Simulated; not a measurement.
# VSe2 (P-3m1): local probes and further properties

Aim: for VSe2 (P-3m1) in the cell below, make these runs: field gradients and densities at the nuclei; the cell as listed in the source, atoms relaxed.

Method: DFT r²SCAN, scalar-relativistic, plane waves, PAW.

The runs add the D3(BJ) dispersion term to the functional named.

### Step 1. The starting structure

Symmetry: P-3m1, No. 164, trigonal system. The conventional cell has a = 3.402 Å, b = 3.402 Å, c = 6.082 Å, α = 90.00°, β = 90.00°, γ = 120.00°. Around V (site symmetry -3m) lie 6 Se at 2.49 Å. Se (site symmetry 3m) has 3 V at 2.49 Å as nearest neighbours.

Structure file:

```cif
data_structure
_symmetry_space_group_name_H-M 'P-3m1'
_symmetry_Int_Tables_number 164
_cell_length_a 3.4021
_cell_length_b 3.4021
_cell_length_c 6.0825
_cell_angle_alpha 90.000
_cell_angle_beta 90.000
_cell_angle_gamma 120.000
_cell_volume 60.97
loop_
_atom_site_label
_atom_site_type_symbol
_atom_site_symmetry_multiplicity
_atom_site_Wyckoff_symbol
_atom_site_fract_x
_atom_site_fract_y
_atom_site_fract_z
_atom_site_occupancy
V1 V 1 a 0.00000 0.00000 0.00000 1
Se1 Se 2 d 0.33333 0.66667 0.25128 1
```

This cell comes from an earlier session at r²SCAN: 20.322 Å³/atom at -0.03 GPa, on a 12×12×6 mesh.

### Step 2. Field gradients and densities at the nuclei

Contents of input.yaml:

```yaml
crystal:
  lattice:
    - [3.4020634141, 0.0, 0.0]
    - [-1.7010317071, 2.9462733419, 0.0]
    - [0.0, 0.0, 6.0824751837]
  atoms:
    - { symbol: V, position: [0.0, 0.0, 0.0], spin: 1.35 }
    - { symbol: Se, position: [0.3333333333, 0.6666666667, 0.2512753065] }
    - { symbol: Se, position: [0.6666666667, 0.3333333333, 0.7487246935] }
basis:
  ecutwfc: 500
  ecutrho_ratio: 4
kpoints:
  mp_grid: { grid: [12, 12, 6] }
hamiltonian:
  xc: r2scan
  dispersion: d3bj
scf:
  occupations: { method: gaussian, width: 0.05 }
output:
  forces: true
  stress: true
  eigenvalues: true
  populations: true
  efg: { contact_densities: true, quadrupole_moments_barn: { V: -0.052 } }
magnetization:
  spin_polarized: true
checkpoint:
  read: start.run
  write: ck
  compress: false
  write_wavefunctions: false
  write_every: 100000
```

It reads its starting density from start.run, saved by an earlier run on this cell.

On the command line:

```console
$ dft run input.yaml --threads 4 --pin off --max-ram 10240MiB --backend cpu --events-out ev --progress --plain --runs-dir out
```

Standard output, shortened:

```text
Warning: the engine holds no damping parameters fitted to this dispersion correction and functional, so the run takes those fitted to r2scan beside the three-body term, which d3bj leaves out (hamiltonian.dispersion, under Limitations)
Warning: RAYON_NUM_THREADS=4 ignored (pool sized by the plan → 4); use --threads N
[...]
Pseudopotentials: kind: paw
Pseudopotential: V, paw, valence charge 13, recommended cutoff 500 eV (meta_gga), V.paw
Pseudopotential: Se, paw, valence charge 16, recommended cutoff 500 eV (meta_gga), Se.paw
Functional definition: r2SCAN
[...]
Crystal: 3 atoms, lattice volume = 60.967 Å³
Basis set: ecut = 500 eV, 1547 PW (Γ), exchange–correlation on 100×100×180 points (64 copies of the dense FFT grid, shifted against one another)
Bands: 28, of which v1, the nominal top of the filled ones, is band 23 counted from 1 (22 counted from 0)
Symmetry: 12 space group operations
Space group: P-3m1 (ITA 164), of the structure as read, at distance tolerance 3.9e-5 Å
Magnetic group: BNS 164.85 (UNI 1315), of the structure as read, at distance tolerance 3.9e-5 Å
k-points: 100 of 864
[...]
Stability of the state it starts from, as read at its close in the collinear treatment: not read, because the mixer in use, unlike msr1, does not test its closes by its own steps (another_mixer); its run was given moments
Starting moments: Σ|m| = 1.35 μB on 1 of 3 sites; this step starts from the density that it was given
[...]
Per-site moments (μB) at R_I (Å): [(1.2278114150442145, 1.0266150018202167), (-0.13080594419991065, 1.0266150018202167), (-0.13080594419991048, 1.0266150018202167)]
Free energy (F): -13876.428919 eV
[...]
E sigma→0 (E₀):  -13876.427922 eV
Entropy (-TS):   -0.001995 eV (-0.665 meV/atom)
Fermi energy:    10.343638 eV
[...]
--- Forces (eV/Å), atoms counted from 1 ---
  atom   1  V      0.00000000     0.00000000     0.00000000
  atom   2  Se     0.00000000     0.00000000    -0.00008353
  atom   3  Se     0.00000000    -0.00000000     0.00008353
[...]
--- Stress (GPa, compression-positive) ---
       -0.031914       0.000000      -0.000000
       -0.000000      -0.031914       0.000000
       -0.000000       0.000000      -0.032935
  P = ⅓ Tr σ = -0.0323 GPa (-0.323 kbar)
--- PAW observables at the nuclei: V_zz in 10²¹ V/m², potentials from the cell's mean, atoms counted from 1 ---
  atom   1  V  V_zz =    -4.018123   η = 0.0000   by run symmetry: allowed   C_q = +5.0522 MHz
            electrostatic potential = -2689.816689 V   contact ρ = 65930.776465 e/Å³   contact ρ_s (e/Å³): all electrons -0.274804, valence +2.091895
  atom   2  Se V_zz =    -9.165624   η = 0.0000   by run symmetry: allowed
            electrostatic potential = -4712.355975 V   contact ρ = 262664.835512 e/Å³   contact ρ_s (e/Å³): all electrons -0.115420, valence +0.333478
  atom   3  Se V_zz =    -9.165624   η = 0.0000   by run symmetry: allowed
            electrostatic potential = -4712.355975 V   contact ρ = 262664.835512 e/Å³   contact ρ_s (e/Å³): all electrons -0.115420, valence +0.333478
--- Band table (eV; the first three rows and the last of 200) ---
[...]
--- Löwdin populations: 3 sites ---
  site symbol       q [e]    m [muB]
     0      V     12.2650     1.4980
     1     Se     16.2833    -0.2210
     2     Se     16.2833    -0.2210
  spilling = 0.003741 (of n_electrons = 45.000000)
```

It took 2.2 min on 4 threads of Arm Neoverse V2, shared host; peak memory 2.6 GiB.

Result: volume 20.322 Å³/atom, pressure -0.03 GPa, no gap, moments in the atoms' spheres V 1.23; Se -0.13 μB.

```
site  Vzz (10²¹ V/m²)     η  isotope  CQ (MHz)
  V1           -4.018  0.00      51V      5.05
 Se2           -9.166  0.00        -         -
 Se3           -9.166  0.00        -         -
```

### Step 3. The cell as listed in the source

Changes to input.yaml since step 2:

```diff
@@ -2,5 +2,5 @@
   lattice:
-    - [3.4020634141, 0.0, 0.0]
-    - [-1.7010317071, 2.9462733419, 0.0]
-    - [0.0, 0.0, 6.0824751837]
+    - [3.355, 0.0, 0.0]
+    - [-1.6775, 2.9055152297, 0.0]
+    - [0.0, 0.0, 6.134]
   atoms:
@@ -27,7 +27,4 @@
   spin_polarized: true
-checkpoint:
-  read: start.run
-  write: ck
-  compress: false
-  write_wavefunctions: false
-  write_every: 100000
+relax:
+  f_tol: 0.01
+  max_steps: 40
```

On the command line:

```console
$ dft run input.yaml --threads 4 --pin off --max-ram 10240MiB --backend cpu --events-out ev --progress --plain --runs-dir out
```

Standard output:

```text
Warning: the engine holds no damping parameters fitted to this dispersion correction and functional, so the run takes those fitted to r2scan beside the three-body term, which d3bj leaves out (hamiltonian.dispersion, under Limitations)
Warning: output.stress: scf.convergence.dr2_threshold = 1e-7 eV (the SCF's general default) is looser than the 3e-10 eV advised for a printed stress (1e-10 eV for each atom of the cell: 3). What an SCF threshold leaves in a stress goes as its square root, and in the free energy as the threshold itself, and one threshold admits the most on a small cell: of the crystals measured, under no hybrid functional and no lock of the moments, on runs that ended without the residual-converged pass, on stresses that held no estimate of that error, the worst erred by over 100 MPa in a component at 1e-7 eV an atom and by under 5 at 1e-10. Every solve of this run answers to scf.convergence.dr2_threshold, and the tensor of one is reported: a single SCF on the reported geometry and on this run's grids (its basis.xc_grid and basis.ecutrho_ratio typed), with scf.convergence.dr2_threshold at 3e-10 eV or tighter, prints it and tightens no other solve. Else set scf.convergence.dr2_threshold to 3e-10 eV or tighter. The threshold is an SCF's pass mark: one that does not reach it within its budget of iterations ends unconverged, or closes short of it on a stop that the run arms, and scf.convergence.dr2_threshold's page says what that costs each kind of run
Warning: RAYON_NUM_THREADS=4 ignored (pool sized by the plan → 4); use --threads N
Engine: dft, aarch64-unknown-linux-gnu
[... 4 set-up lines as earlier in the session ...]
  parameter k0 = 0.174
  parameter k1 = 0.065
  parameter a1 = 4.9479
  exchange = r2scan_x(k0 = k0, k1 = k1, a1 = a1)
  correlation = r2scan_c
Crystal: 3 atoms, lattice volume = 59.794 Å³
Basis set: ecut = 500 eV, 1511 PW (Γ), exchange–correlation on 100×100×180 points (64 copies of the dense FFT grid, shifted against one another)
Bands: 28, of which v1, the nominal top of the filled ones, is band 23 counted from 1 (22 counted from 0)
[... 2 set-up lines as earlier in the session ...]
Magnetic group: BNS 164.85 (UNI 1315), of the structure as read, at distance tolerance 3.9e-5 Å
k-points: 100 of 864
Non-local potential: V, projectors of the file, l = 0: 3, l = 1: 2, l = 2: 3, l = 3: 1
Non-local potential: Se, projectors of the file, l = 0: 2, l = 1: 2, l = 2: 3, l = 3: 1
PAW form: soft (Blöchl's): semilocal exchange-correlation on the pseudo side does not see the compensation charge
PAW frozen core: V, regenerated for the run's functional (the file was generated under x = pbe(κ = 0.804, μ = 0.2195149727645171), c = pbe(β = 0.06672455060314922))
PAW frozen core: Se, regenerated for the run's functional (the file was generated under x = pbe(κ = 0.804, μ = 0.2195149727645171), c = pbe(β = 0.06672455060314922))
PAW one-centre angular grid: V, 590 points (default); XC on 160 Gauss nodes
PAW one-centre angular grid: Se, 590 points (default); XC on 160 Gauss nodes
Initial density: superposition of atomic densities (chi_scale 0.1, normalization cell, long waves kept (reshape's long-wave potential 0.07 eV rms))
Starting moments: Σ|m| = 1.35 μB on 1 of 3 sites
Initial wavefunctions: pseudopotential atomic-orbital guess
Functional: x = r2scan, c = r2scan; τ floored in thin density (d = 2e-4 eV/Å³)
SCF iter   1: F=—  HF=-13876.603372 eV  |F-HF|=—  |Δ(HF+E_count)|=         —  Δρ=2.40e-2 (↑2.22e-2 ↓2.40e-2)  dr2=4.06e0  dr2_τ=1.25e-2  dr2_m=3.13e-2  M=1.032 μB ∫|m|=1.470 μB  β_m=1.00  ethr=3.10e-3  ⟨swp⟩=5.7  Hψ=20636  notcnv=0
Mixer restart at iter 1: flushing history
preconditioner: auto → Kerker (q_TF=auto, 2.602 Å⁻¹)  [metal: Δε(μ)=0.009 eV  Ē_g=8.529 eV  σ=0.050 eV  W_gap=0.10  n_scr=22 (ndim 8)  ℏωp=19.8 eV  f_vac=0.016  D(μ)=0.93/eV (n_scr^D=2)]
spin=Collinear: Kerker preconditioning applied to the charge; magnetization (m = ρ↑ − ρ↓) channel mixes plain (no charge-response kernel on spin).
SCF iter   2: F=—  HF=-13876.763312 eV  |F-HF|=—  |Δ(HF+E_count)|=   1.60e-1  Δρ=1.92e-2 (↑1.92e-2 ↓1.82e-2)  dr2=3.20e0  dr2_τ=1.21e-3  dr2_m=4.82e-3  M=1.051 μB ∫|m|=1.591 μB  β_m=0.30  ethr=3.10e-3  ⟨swp⟩=2.0  Hψ=8119  notcnv=0  defer=164  κ⁻¹=1.0e0(r=1)
SCF iter   3: F=—  HF=-13875.833738 eV  |F-HF|=—  |Δ(HF+E_count)|=   9.30e-1  Δρ=1.95e-2 (↑1.95e-2 ↓1.93e-2)  dr2=6.75e-1  dr2_τ=4.58e-3  dr2_m=1.75e-1  M=1.071 μB ∫|m|=2.015 μB  β_m=0.30  ethr=3.10e-3  ⟨swp⟩=3.0  Hψ=11849  notcnv=0  defer=163  κ⁻¹=1.3e-2(r=2)
SCF iter   4: F=—  HF=-13875.628078 eV  |F-HF|=—  |Δ(HF+E_count)|=   2.06e-1  Δρ=1.87e-2 (↑1.69e-2 ↓1.87e-2)  dr2=1.70e-1  dr2_τ=8.43e-3  dr2_m=1.35e-1  M=1.069 μB ∫|m|=2.036 μB  β_m=0.51  ethr=1.50e-3  ⟨swp⟩=2.1  Hψ=8166  notcnv=0  defer=154  κ⁻¹=8.4e-3(r=3)
SCF iter   5: F=—  HF=-13876.270234 eV  |F-HF|=—  |Δ(HF+E_count)|=         —  Δρ=8.46e-3 (↑8.46e-3 ↓7.73e-3)  dr2=1.25e-1  dr2_τ=1.23e-3  dr2_m=1.95e-2  M=1.089 μB ∫|m|=1.888 μB  β_m=1.00  ethr=3.79e-4  ⟨swp⟩=2.9  Hψ=11624  notcnv=0  defer=154
Mixer restart at iter 5: flushing history
SCF iter   6: F=—  HF=-13876.354122 eV  |F-HF|=—  |Δ(HF+E_count)|=   8.39e-2  Δρ=6.15e-3 (↑6.15e-3 ↓4.00e-3)  dr2=9.37e-2  dr2_τ=5.05e-4  dr2_m=2.21e-3  M=1.088 μB ∫|m|=1.795 μB  β_m=1.00  ethr=2.78e-4  ⟨swp⟩=2.0  Hψ=8808  notcnv=0  defer=153  κ⁻¹=1.0e0(r=1)
SCF iter   7: F=—  HF=-13876.401641 eV  |F-HF|=—  |Δ(HF+E_count)|=   4.75e-2  Δρ=3.55e-3 (↑3.55e-3 ↓3.23e-3)  dr2=4.90e-2  dr2_τ=1.30e-4  dr2_m=2.38e-4  M=1.063 μB ∫|m|=1.697 μB  β_m=1.00  ethr=2.08e-4  ⟨swp⟩=2.0  Hψ=8162  notcnv=0  defer=154  κ⁻¹=1.9e-1(r=2)
SCF iter   8: F=—  HF=-13876.413134 eV  |F-HF|=—  |Δ(HF+E_count)|=   1.15e-2  Δρ=2.42e-3 (↑2.27e-3 ↓2.42e-3)  dr2=8.00e-3  dr2_τ=1.41e-4  dr2_m=1.46e-3  M=1.034 μB ∫|m|=1.643 μB  β_m=1.00  ethr=1.09e-4  ⟨swp⟩=2.4  Hψ=9087  notcnv=0  defer=151  κ⁻¹=1.1e-2(r=3)
SCF iter   9: F=—  HF=-13876.413857 eV  |F-HF|=—  |Δ(HF+E_count)|=   7.24e-4  Δρ=2.02e-3 (↑2.02e-3 ↓9.58e-4)  dr2=3.45e-3  dr2_τ=7.58e-5  dr2_m=4.28e-4  M=1.065 μB ∫|m|=1.753 μB  β_m=1.00  ethr=1.78e-5  ⟨swp⟩=2.0  Hψ=11576  notcnv=0  defer=153  κ⁻¹=2.7e-3(r=4)
SCF iter  10: F=—  HF=-13876.415308 eV  |F-HF|=—  |Δ(HF+E_count)|=   1.45e-3  Δρ=1.36e-3 (↑1.36e-3 ↓8.42e-4)  dr2=2.85e-3  dr2_τ=3.64e-5  dr2_m=8.87e-5  M=1.069 μB ∫|m|=1.761 μB  β_m=1.00  ethr=7.67e-6  ⟨swp⟩=2.0  Hψ=6530  notcnv=0  defer=153  κ⁻¹=1.9e-3(r=5)
SCF iter  11: F=—  HF=-13876.416575 eV  |F-HF|=—  |Δ(HF+E_count)|=   1.27e-3  Δρ=1.02e-3 (↑1.02e-3 ↓4.30e-4)  dr2=9.14e-4  dr2_τ=1.56e-5  dr2_m=1.43e-4  M=1.069 μB ∫|m|=1.739 μB  β_m=1.00  ethr=6.32e-6  ⟨swp⟩=2.0  Hψ=11051  notcnv=0  defer=153  κ⁻¹=6.1e-4(r=6)
SCF iter  12: F=—  HF=-13876.417424 eV  |F-HF|=—  |Δ(HF+E_count)|=   8.49e-4  Δρ=6.77e-4 (↑6.77e-4 ↓2.87e-4)  dr2=3.27e-4  dr2_τ=6.24e-6  dr2_m=1.00e-4  M=1.071 μB ∫|m|=1.727 μB  β_m=1.00  ethr=2.03e-6  ⟨swp⟩=2.0  Hψ=10856  notcnv=0  defer=153  κ⁻¹=3.0e-4(r=7)
SCF iter  13: F=—  HF=-13876.417760 eV  |F-HF|=—  |Δ(HF+E_count)|=   3.36e-4  Δρ=4.10e-4 (↑4.10e-4 ↓3.69e-4)  dr2=3.30e-5  dr2_τ=3.56e-6  dr2_m=7.59e-5  M=1.070 μB ∫|m|=1.729 μB  β_m=1.00  ethr=7.27e-7  ⟨swp⟩=2.0  Hψ=10062  notcnv=0  defer=153  κ⁻¹=9.4e-5(r=8)
SCF iter  14: F=—  HF=-13876.418183 eV  |F-HF|=—  |Δ(HF+E_count)|=   4.22e-4  Δρ=6.91e-5 (↑6.91e-5 ↓6.05e-5)  dr2=1.27e-5  dr2_τ=9.94e-8  dr2_m=5.85e-7  M=1.074 μB ∫|m|=1.762 μB  β_m=1.00  ethr=7.33e-8  ⟨swp⟩=2.0  Hψ=10204  notcnv=0  defer=152  κ⁻¹=4.1e-5(r=8)
SCF iter  15: F=—  HF=-13876.418163 eV  |F-HF|=—  |Δ(HF+E_count)|=   1.95e-5  Δρ=5.20e-5 (↑5.20e-5 ↓2.67e-5)  dr2=2.20e-6  dr2_τ=5.33e-8  dr2_m=4.13e-7  M=1.074 μB ∫|m|=1.762 μB  β_m=1.00  ethr=2.83e-8  ⟨swp⟩=2.0  Hψ=10116  notcnv=0  defer=152  κ⁻¹=1.1e-5(r=8)
SCF iter  16: F=—  HF=-13876.418156 eV  |F-HF|=—  |Δ(HF+E_count)|=   7.14e-6  Δρ=5.29e-5 (↑5.29e-5 ↓4.01e-5)  dr2=8.45e-7  dr2_τ=5.04e-8  dr2_m=9.61e-7  M=1.074 μB ∫|m|=1.759 μB  β_m=1.00  ethr=4.89e-9  ⟨swp⟩=2.0  Hψ=10137  notcnv=0  defer=152  κ⁻¹=1.4e-5(r=8)
SCF iter  17: F=—  HF=-13876.418160 eV  |F-HF|=—  |Δ(HF+E_count)|=   4.11e-6  Δρ=2.68e-5 (↑2.68e-5 ↓2.37e-5)  dr2=6.81e-7  dr2_τ=9.90e-9  dr2_m=1.62e-7  M=1.074 μB ∫|m|=1.756 μB  β_m=1.00  ethr=1.88e-9  ⟨swp⟩=2.0  Hψ=10129  notcnv=0  defer=152  κ⁻¹=2.5e-5(r=8)
SCF iter  18: F=—  HF=-13876.418162 eV  |F-HF|=—  |Δ(HF+E_count)|=   1.57e-6  Δρ=1.58e-5 (↑1.58e-5 ↓1.00e-5)  dr2=1.17e-7  dr2_τ=4.53e-9  dr2_m=4.07e-8  M=1.074 μB ∫|m|=1.753 μB  β_m=1.00  ethr=1.51e-9  ⟨swp⟩=2.0  Hψ=10129  notcnv=0  defer=152  κ⁻¹=2.7e-5(r=8)
SCF iter  19: F=—  HF=-13876.418161 eV  |F-HF|=—  |Δ(HF+E_count)|=   4.31e-7  Δρ=1.18e-5 (↑1.18e-5 ↓9.23e-6)  dr2=4.57e-8  dr2_τ=2.60e-9  dr2_m=3.35e-8  M=1.074 μB ∫|m|=1.754 μB  β_m=1.00  ethr=2.59e-10  ⟨swp⟩=2.0  Hψ=10123  notcnv=0  defer=152  κ⁻¹=1.2e-5(r=8)
SCF iter  20: F=-13876.418161 eV  HF=-13876.418161 eV  |F-HF|=2.02e-7  |Δ(HF+E_count)|=   1.64e-7  Δρ=1.55e-5 (↑1.35e-5 ↓1.55e-5)  dr2=1.01e-7  dr2_τ=4.30e-9  dr2_m=7.89e-8  M=1.074 μB ∫|m|=1.755 μB  ethr=1.02e-10  ⟨swp⟩=5.5  Hψ=20157  notcnv=0
SCF 1 converged in 20 iterations: F = -13876.418161 eV  dr2 = 1.01e-7
relax step   1: F+E_penalty+E_count = -13876.41816119 eV  Δ(F+E_penalty+E_count) = +0.000e0 eV  max|allowed force component| = 7.971e-2 eV/Å  Δτ_max = 0.0000 Å  (20 SCF iters, dr2 threshold 2.50e-6 eV, accepted)
[... 20 lines left out ...]
relax step   2: F+E_penalty+E_count = -13876.41861308 eV  Δ(F+E_penalty+E_count) = -4.519e-4 eV  max|allowed force component| = 2.958e-2 eV/Å  Δτ_max = 0.0089 Å  (14 SCF iters, dr2 threshold 3.97e-7 eV, accepted)
[... 14 lines left out ...]
relax step   3: F+E_penalty+E_count = -13876.41868368 eV  Δ(F+E_penalty+E_count) = -7.060e-5 eV  max|allowed force component| = 6.126e-4 eV/Å  Δτ_max = 0.0024 Å  (12 SCF iters, accepted)
iter 1 solved again at ethr=1.00e-12 eV; its pass at ethr=3.10e-3 eV (dr2=1.53e-10 eV) is discarded
SCF iter   1: F=—  HF=-13876.418684 eV  |F-HF|=—  |Δ(HF+E_count)|=         —  Δρ=7.44e-7 (↑7.44e-7 ↓3.38e-7)  dr2=7.90e-10  dr2_τ=7.64e-12  dr2_m=4.36e-11  M=1.078 μB ∫|m|=1.766 μB  β_m=1.00  ethr=1.00e-12  ⟨swp⟩=2.0  Hψ=24408  notcnv=0
preconditioner: auto → none  [metal: Δε(μ)=0.009 eV  Ē_g=8.449 eV  σ=0.050 eV  W_gap=0.10  n_scr=2 (ndim 8)  ℏωp=19.8 eV  f_vac=0.036  D(μ)=1.84/eV (n_scr^D=10)]
SCF iter   2: F=-13876.418684 eV  HF=-13876.418684 eV  |F-HF|=1.85e-8  |Δ(HF+E_count)|=   2.36e-9  Δρ=3.87e-6 (↑3.87e-6 ↓7.77e-7)  dr2=2.15e-8  dr2_τ=1.36e-10  dr2_m=1.45e-9  M=1.078 μB ∫|m|=1.766 μB  ethr=1.00e-12  ⟨swp⟩=1.0  Hψ=16708  notcnv=0
SCF 4 converged in 2 iterations: F = -13876.418684 eV  dr2 = 2.15e-8
SCF converged after 2 iterations
Stability not checked: this state was not tested for a lower state beside it, because the mixer in use, unlike msr1, does not test its closes by its own steps (another_mixer; see scf.mixing.algorithm and scf.lower_state_search)
Magnetization: 1.0780 μB (23.0390 up, 21.9610 down)
Absolute magnetization: 1.7515 μB (∫|ρ↑−ρ↓|, with the PAW one-centre terms)
Spin contamination: 0.1376 ħ² per cell (⟨S²⟩ above its minimum at these occupations)
Per-site moments (μB) at R_I (Å): [(1.2039977491986493, 1.0227771485032033), (-0.11955296187114245, 1.0227771485032033), (-0.11955296187114246, 1.0227771485032036)]
Free energy (F): -13876.418684 eV
Harris-Foulkes:  -13876.418684 eV  (|F-HF|=1.85e-8)
Internal energy: -13876.416384 eV  (E = F + TS)
E sigma→0 (E₀):  -13876.417534 eV
Entropy (-TS):   -0.002300 eV (-0.767 meV/atom)
Fermi energy:    10.742994 eV
--- Per-component energies (eV) ---
  E_band       = -956.968258
  E_kinetic    = 574.774874
  E_local      = -6011.662930  (includes V_loc(G=0)·N_el)
  E_nonlocal   = -1235.638897
  E_hartree    = 2940.392684
  E_xc         = -324.226721
  E_vxc        = -396.857622  (∫ρ·V_xc dr)
  E_paw        = -4971.526050  (= ΣΔE_a)
  E_vpaw       = 209.067494  (= ΣTr[D̂ρ^β])
  E_aug_tail   = -0.000239  (compensation charges beyond the density's cutoff)
  E_vtau       = 22.558972  (kinetic-family band-sum trace: ∫τ·v_τ [+ j·A + Jᵃ·Aᵃ] dr)
  E_ewald      = -4844.112688
  E_disp       = -0.621094  (pairwise vdW)
  E_core_change = -3.795321  (= ΣΔE_core)
  E_smearing   = -0.002300  (= −TS)
  E_closure    = 0.000000  (closes the sum)
  Σ components = -13876.418684   (vs F -13876.418684, Δ=0.00e0)
--- Forces (eV/Å), atoms counted from 1 ---
  atom   1  V      0.00000000    -0.00000000     0.00000000
  atom   2  Se     0.00000000     0.00000000     0.00059451
  atom   3  Se     0.00000000    -0.00000000    -0.00059451
  max |Σ_I F_I| component: 3.47e-18 eV/Å
--- Stress (GPa, compression-positive) ---
        2.021150       0.000000       0.000000
       -0.000000       2.021150       0.000000
        0.000000       0.000000       0.126599
  P = ⅓ Tr σ = 1.3896 GPa (13.896 kbar)
--- PAW observables at the nuclei: V_zz in 10²¹ V/m², potentials from the cell's mean, atoms counted from 1 ---
  atom   1  V  V_zz =    -3.646779   η = 0.0000   by run symmetry: allowed   C_q = +4.5853 MHz
            electrostatic potential = -2690.207248 V   contact ρ = 65930.730194 e/Å³   contact ρ_s (e/Å³): all electrons -0.377018, valence +1.947666
  atom   2  Se V_zz =    -9.459725   η = 0.0000   by run symmetry: allowed
            electrostatic potential = -4712.664274 V   contact ρ = 262665.218639 e/Å³   contact ρ_s (e/Å³): all electrons -0.116910, valence +0.302572
  atom   3  Se V_zz =    -9.459725   η = 0.0000   by run symmetry: allowed
            electrostatic potential = -4712.664274 V   contact ρ = 262665.218639 e/Å³   contact ρ_s (e/Å³): all electrons -0.116910, valence +0.302572
--- Band table (eV; the first three rows and the last of 200) ---
  k-point 0 ↑: bands = ["-57.3877", "-37.7847", "-37.7847", "-37.7840", "-37.7840", "-37.7565", "-37.7565", "-37.7561", "-37.7561", "-37.7433", "-37.7425", "-30.0856", "-30.0801", "-30.0801", "-4.4974", "-2.9870", "4.4050", "7.9824", "7.9824", "9.7565", "9.7565", "9.9451", "10.2869", "11.5867", "11.5867", "13.9377", "13.9377", "17.5538"]
[... 3 lines left out ...]
--- Relaxed structure (3 steps of the walk, 3 accepted, 0 SCFs on fresh bases) ---
  F+E_penalty+E_count = -13876.41868368 eV   max|allowed force component| = 6.126e-4 eV/Å
  atoms:
    - { symbol: V, position: [8.28566446968493e-36, 1.657132893936986e-35, 0.0] }
    - { symbol: Se, position: [0.33333333333333326, 0.6666666666666665, 0.2523327164883338] }
    - { symbol: Se, position: [0.6666666666666666, 0.33333333333333326, 0.7476672835116662] }
--- Löwdin populations: 3 sites ---
  site symbol       q [e]    m [muB]
     0      V     12.2836     1.4704
     1     Se     16.2720    -0.2026
     2     Se     16.2720    -0.2026
  spilling = 0.003832 (of n_electrons = 45.000000)
```

It took 58 s on 4 threads of Arm Neoverse V2, shared host; peak memory 0.92 GiB.

Step by step:

```
step  energy from step 1 (meV/atom)  largest force component (eV/Å)
   1                            0.0                           0.080
   2                           -0.2                           0.030
   3                           -0.2                           0.001
```

Step 1 is the start.

Result: volume 19.931 Å³/atom, pressure 1.39 GPa, metallic, moments in the atoms' spheres V 1.20; Se -0.12 μB.

```
site  Vzz (10²¹ V/m²)     η  isotope  CQ (MHz)
  V1           -3.647  0.00      51V      4.59
 Se2           -9.460  0.00        -         -
 Se3           -9.460  0.00        -         -
```

### Step 4. Results

| quantity | value |
| --- | --- |
| largest field gradient | -9.17 × 10²¹ V/m² at Se2 |
| largest field gradient (listed cell) | -9.46 × 10²¹ V/m² at Se2 |
| pressure at the listed cell | 1.4 GPa |

At the listed cell this level shows 1.4 GPa: it wants a larger volume, 20.32 against 19.93 Å³/atom.
